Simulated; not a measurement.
# C2H9BOSi: a spread of methods and bases, part 2 of 2

Gaussian basis; the settings change from run to run.

### Step 6. r2SCAN50/def2-TZVPD

in.yaml

```yaml
crystal:
  periodic: [false, false, false]
  atoms:
    - {symbol: B, position_ang: [-0.434650, 1.470672, 1.918383]}
    - {symbol: Si, position_ang: [0.100742, 0.559037, 0.215998]}
    - {symbol: C, position_ang: [1.492875, -0.667432, 0.495494]}
    - {symbol: O, position_ang: [-1.219292, -0.173688, -0.457576]}
    - {symbol: C, position_ang: [-1.187061, -0.773659, -1.728048]}
    - {symbol: H, position_ang: [0.389952, 2.068789, 2.549334]}
    - {symbol: H, position_ang: [-1.549564, 1.459931, 2.349231]}
    - {symbol: H, position_ang: [0.607429, 1.598066, -0.743053]}
    - {symbol: H, position_ang: [1.797256, -1.136066, -0.443760]}
    - {symbol: H, position_ang: [1.196559, -1.457640, 1.189285]}
    - {symbol: H, position_ang: [2.365713, -0.157560, 0.911959]}
    - {symbol: H, position_ang: [-2.206403, -1.046879, -2.008302]}
    - {symbol: H, position_ang: [-0.574971, -1.683561, -1.730847]}
    - {symbol: H, position_ang: [-0.791585, -0.089109, -2.489300]}
basis:
  gaussian: {orbitals: def2-TZVPD}
hamiltonian: {xc: {name: r2SCAN50}}
```

Run with:

```sh
dft run in.yaml --threads 4 --pin off --events-out ev --progress --plain --max-ram 10444MiB
```

Standard output (excerpt; [...] marks lines left out):

```text
Functional definition: r2SCAN50
  name "r2SCAN50"
  cite "Bursch, Neugebauer, Ehlert & Grimme, J. Chem. Phys. 156, 134105 (2022) doi:10.1063/5.0086040"
  cite "Furness, Kaplan, Ning, Perdew & Sun, J. Phys. Chem. Lett. 11, 8208 (2020) doi:10.1021/acs.jpclett.0c02405"
  cite "Furness, Kaplan, Ning, Perdew & Sun, J. Phys. Chem. Lett. 11, 9248 (2020) doi:10.1021/acs.jpclett.0c03077"
  parent r2scan
[...]
1644 factors; their error is unknown
[...]
mean field -12819.24662535 eV, -471.0986242843 hartree, gradient 8.4e-5 eV, S^2 0.000000; 0 other end points of the search recorded, 0 dependent functions left out
reference -12819.24663681 eV, -471.0986247052 hartree; 24, 24 occupied and 251, 251 virtual orbitals, 1644 factors
Total energy: -12819.24663681 eV, -471.0986247052 hartree
```

Run time: 6.5 s. Hardware: 4 threads of Arm Neoverse V2, shared host; peak memory 0.62 GiB.

### Step 7. r2SCANh/pcseg-2

Changes to in.yaml since step 6:

```diff
@@ -18,3 +18,3 @@
 basis:
-  gaussian: {orbitals: def2-TZVPD}
-hamiltonian: {xc: {name: r2SCAN50}}
+  gaussian: {orbitals: pcseg-2}
+hamiltonian: {xc: {name: r2SCANh}}
```

The command is unchanged.

Standard output (excerpt; [...] marks lines left out):

```text
Functional definition: r2SCANh
  name "r2SCANh"
  cite "Bursch, Neugebauer, Ehlert & Grimme, J. Chem. Phys. 156, 134105 (2022) doi:10.1063/5.0086040"
  cite "Furness, Kaplan, Ning, Perdew & Sun, J. Phys. Chem. Lett. 11, 8208 (2020) doi:10.1021/acs.jpclett.0c02405"
  cite "Furness, Kaplan, Ning, Perdew & Sun, J. Phys. Chem. Lett. 11, 9248 (2020) doi:10.1021/acs.jpclett.0c03077"
  parent r2scan
[...]
1378 factors; their error is unknown
[...]
mean field -12820.08996689 eV, -471.1296165142 hartree, gradient 1.9e-5 eV, S^2 0.000000; 0 other end points of the search recorded, 0 dependent functions left out
reference -12820.08998591 eV, -471.1296172130 hartree; 24, 24 occupied and 256, 256 virtual orbitals, 1378 factors
Total energy: -12820.08998591 eV, -471.1296172130 hartree
```

Run time: 4.6 s. Hardware: 4 threads of Arm Neoverse V2, shared host; peak memory 0.56 GiB.

### Step 8. r2SCAN50/cc-pVDZ

Set apart from the defaults: multiplicity 3, a grid of angular degree 23.

Changes to in.yaml since step 7:

```diff
@@ -18,3 +18,5 @@
 basis:
-  gaussian: {orbitals: pcseg-2}
-hamiltonian: {xc: {name: r2SCANh}}
+  gaussian: {orbitals: cc-pVDZ, final_grid: {core_spheres: 8, valence_spheres: 7, degree: 23}}
+magnetization: {spin_polarized: true, initial_magnetization: 2}
+hamiltonian: {xc: {name: r2SCAN50}}
+output: {forces: true}
```

Same command.

Standard output (excerpt; [...] marks lines left out):

```text
Functional definition: r2SCAN50
  name "r2SCAN50"
  cite "Bursch, Neugebauer, Ehlert & Grimme, J. Chem. Phys. 156, 134105 (2022) doi:10.1063/5.0086040"
  cite "Furness, Kaplan, Ning, Perdew & Sun, J. Phys. Chem. Lett. 11, 8208 (2020) doi:10.1021/acs.jpclett.0c02405"
  cite "Furness, Kaplan, Ning, Perdew & Sun, J. Phys. Chem. Lett. 11, 9248 (2020) doi:10.1021/acs.jpclett.0c03077"
  parent r2scan
[...]
1091 factors; integrals over basis functions are off by at most 1.2e-3 eV
[...]
mean field -12813.78436053 eV, -470.8978897543 hartree, gradient 6.5e-5 eV, S^2 2.008988; 0 other end points of the search recorded, 0 dependent functions left out
[...]
reference -12813.78436904 eV, -470.8978900672 hartree; 25, 23 occupied and 94, 96 virtual orbitals, 1091 factors
Total energy: -12813.78436904 eV, -470.8978900672 hartree
[...]
Atom 4 at    -1.187061    -0.773659    -1.728048 Å, force    -0.027827     0.057708    -0.041236 eV/Å
Atom 5 at     0.389952     2.068789     2.549334 Å, force     0.915924    -0.282356    -0.806318 eV/Å
Atom 6 at    -1.549564     1.459931     2.349231 Å, force    -0.426379    -0.682192    -0.953683 eV/Å
Atom 7 at     0.607429     1.598066    -0.743053 Å, force    -0.144086     0.154355     0.186695 eV/Å
Atom 8 at     1.797256    -1.136066    -0.443760 Å, force    -0.166884     0.122230    -0.215225 eV/Å
Atom 9 at     1.196559    -1.457640     1.189285 Å, force     0.002107     0.044296    -0.011467 eV/Å
Atom 10 at     2.365713    -0.157560     0.911959 Å, force    -0.076477     0.021852     0.008932 eV/Å
Atom 11 at    -2.206403    -1.046879    -2.008302 Å, force     0.070473     0.050475     0.070695 eV/Å
Atom 12 at    -0.574971    -1.683561    -1.730847 Å, force    -0.039191     0.066554     0.059016 eV/Å
Atom 13 at    -0.791585    -0.089109    -2.489300 Å, force    -0.044167    -0.038539     0.061053 eV/Å
Dipole moment:     0.356792    -0.421549    -0.569174 e Å
```

Run time: 3.1 s. Hardware: 4 threads of Arm Neoverse V2, shared host; peak memory 0.31 GiB.

Largest force 2.752 eV/Å, dipole 3.81 D, ⟨S²⟩ 2.009.

### Step 9. B97M-V/def2-TZVP

This run has coordinates scaled by 1.25, density fitting with def2-universal-jkfit, the search for lower states set to off.

in.yaml

```yaml
crystal:
  periodic: [false, false, false]
  atoms:
    - {symbol: B, position_ang: [-0.543313, 1.838340, 2.397979]}
    - {symbol: Si, position_ang: [0.125927, 0.698797, 0.269998]}
    - {symbol: C, position_ang: [1.866094, -0.834290, 0.619368]}
    - {symbol: O, position_ang: [-1.524115, -0.217110, -0.571970]}
    - {symbol: C, position_ang: [-1.483826, -0.967074, -2.160061]}
    - {symbol: H, position_ang: [0.487440, 2.585986, 3.186668]}
    - {symbol: H, position_ang: [-1.936955, 1.824914, 2.936539]}
    - {symbol: H, position_ang: [0.759287, 1.997583, -0.928817]}
    - {symbol: H, position_ang: [2.246570, -1.420083, -0.554700]}
    - {symbol: H, position_ang: [1.495699, -1.822050, 1.486606]}
    - {symbol: H, position_ang: [2.957142, -0.196950, 1.139949]}
    - {symbol: H, position_ang: [-2.758004, -1.308599, -2.510377]}
    - {symbol: H, position_ang: [-0.718714, -2.104451, -2.163558]}
    - {symbol: H, position_ang: [-0.989481, -0.111386, -3.111625]}
basis:
  gaussian: {orbitals: def2-TZVP, fitting: {mean_field: def2-universal-jkfit}}
hamiltonian: {xc: {name: B97M-V}}
scf: {lower_state_search: off}
```

Launched as before.

Standard output (excerpt; [...] marks lines left out):

```text
Functional definition: B97M-V
  name "B97M-V"
  cite "Mardirossian & Head-Gordon, J. Chem. Phys. 142, 074111 (2015) doi:10.1063/1.4907719"
  cite "Becke, J. Chem. Phys. 107, 8554 (1997) doi:10.1063/1.475007"
  cite "Vydrov & Van Voorhis, J. Chem. Phys. 133, 244103 (2010) doi:10.1063/1.3521275"
  # Of w^i u^j: cxij and so on, Table III.
[...]
  gx(w, u) = cx00 + cx01*u + cx02*u^2 + (cx10 + cx11*u)*w
  gss(w, u) = css00 + css02*u^2 + css10*w + (css32*w^3 + css42*w^4)*u^2
  gos(w, u) = cos00 + cos01*u + cos03*u^3 + cos10*w + cos32*w^3*u^2
[...]
      + integral(e_c_pw_mod_opposite_spin*gos(b97_w_opposite, b97_u_opposite)) + vv10(b, c)
[...]
592 factors; integrals over basis functions are off by at most 8.8e-1 eV
[...]
mean field -12809.86527158 eV, -470.7538658921 hartree, gradient 4.0e-6 eV, S^2 0.000000; 0 other end points of the search recorded, 0 dependent functions left out
reference -12809.86536105 eV, -470.7538691800 hartree; 24, 24 occupied and 191, 191 virtual orbitals, 592 factors
Total energy: -12809.86536105 eV, -470.7538691800 hartree
Checks for a lower state left out: stability, starts, cluster_reference, orbital_swaps, neighbouring_geometries, increment
```

Run time: 3.7 s. Hardware: 4 threads of Arm Neoverse V2, shared host; peak memory 0.27 GiB.

### Step 10. r2SCANh/aug-cc-pVTZ

Set apart from the defaults: charge +1, multiplicity 2, coordinates scaled by 0.92, the search for lower states set to full.

in.yaml

```yaml
crystal:
  periodic: [false, false, false]
  atoms:
    - {symbol: B, position_ang: [-0.399878, 1.353018, 1.764913]}
    - {symbol: Si, position_ang: [0.092682, 0.514314, 0.198718]}
    - {symbol: C, position_ang: [1.373445, -0.614038, 0.455855]}
    - {symbol: O, position_ang: [-1.121748, -0.159793, -0.420970]}
    - {symbol: C, position_ang: [-1.092096, -0.711767, -1.589805]}
    - {symbol: H, position_ang: [0.358756, 1.903286, 2.345388]}
    - {symbol: H, position_ang: [-1.425599, 1.343136, 2.161293]}
    - {symbol: H, position_ang: [0.558835, 1.470221, -0.683609]}
    - {symbol: H, position_ang: [1.653476, -1.045181, -0.408259]}
    - {symbol: H, position_ang: [1.100834, -1.341029, 1.094142]}
    - {symbol: H, position_ang: [2.176456, -0.144955, 0.839002]}
    - {symbol: H, position_ang: [-2.029891, -0.963129, -1.847637]}
    - {symbol: H, position_ang: [-0.528973, -1.548876, -1.592379]}
    - {symbol: H, position_ang: [-0.728258, -0.081980, -2.290156]}
basis:
  gaussian: {orbitals: aug-cc-pVTZ}
total_charge: 1
magnetization: {spin_polarized: true, initial_magnetization: 1}
hamiltonian: {xc: {name: r2SCANh}}
scf: {lower_state_search: full}
```

Launched as before.

Standard output (excerpt; [...] marks lines left out):

```text
Functional definition: r2SCANh
  name "r2SCANh"
  cite "Bursch, Neugebauer, Ehlert & Grimme, J. Chem. Phys. 156, 134105 (2022) doi:10.1063/5.0086040"
  cite "Furness, Kaplan, Ning, Perdew & Sun, J. Phys. Chem. Lett. 11, 8208 (2020) doi:10.1021/acs.jpclett.0c02405"
  cite "Furness, Kaplan, Ning, Perdew & Sun, J. Phys. Chem. Lett. 11, 9248 (2020) doi:10.1021/acs.jpclett.0c03077"
  parent r2scan
[...]
1758 factors; their error is unknown
[...]
mean field -12807.81056341 eV, -470.6783567596 hartree, gradient 2.3e-5 eV, S^2 0.756588; 5 other end points of the search recorded, 0 dependent functions left out
reference -12807.81058075 eV, -470.6783573966 hartree; 24, 23 occupied and 417, 418 virtual orbitals, 1758 factors
Total energy: -12807.81058075 eV, -470.6783573966 hartree
```

Wall time 90 s (4 threads of Arm Neoverse V2, shared host); peak memory 3.2 GiB.

⟨S²⟩ 0.757.

### Step 11. All runs side by side

| level | charge | multiplicity | geometry | functions | energy (eV) | time |
| --- | --- | --- | --- | --- | --- | --- |
| SVWN5/cc-pVTZ-DK | 1 | 2 | shaken | 280 | -12748.622 | 7.5 s |
| MP2/pcseg-2 | -1 | 2 | shaken | 280 | -12796.868 | 21 s |
| LC-wPBE/x2c-TZVPPall | 0 | 1 | scaled | 292 | -12835.065 | 3.5 s |
| B3LYP/cc-pVTZ-DK | -1 | 2 | shaken | 280 | -12840.955 | 8 s |
| r2SCAN50/def2-TZVPD | 0 | 1 | relaxed | 275 | -12819.247 | 6.5 s |
| r2SCANh/pcseg-2 | 0 | 1 | relaxed | 280 | -12820.090 | 4.6 s |
| r2SCAN50/cc-pVDZ | 0 | 3 | relaxed | 119 | -12813.784 | 3.1 s |
| B97M-V/def2-TZVP | 0 | 1 | scaled | 215 | -12809.865 | 3.7 s |
| r2SCANh/aug-cc-pVTZ | 1 | 2 | scaled | 441 | -12807.811 | 90 s |

### Step 12. What came out

The summary covers parts 1 to 2.

| quantity | value |
| --- | --- |
| runs | 9 |
| quickest | r2SCAN50/cc-pVDZ, 3.1 s |
| slowest | r2SCANh/aug-cc-pVTZ, 90 s |
| spread of total energies, same state and geometry | 0.8 eV |

What this shows: r2SCANh/aug-cc-pVTZ took 29 times as long as r2SCAN50/cc-pVDZ. The jobs differ in tasks and options as well as level. 
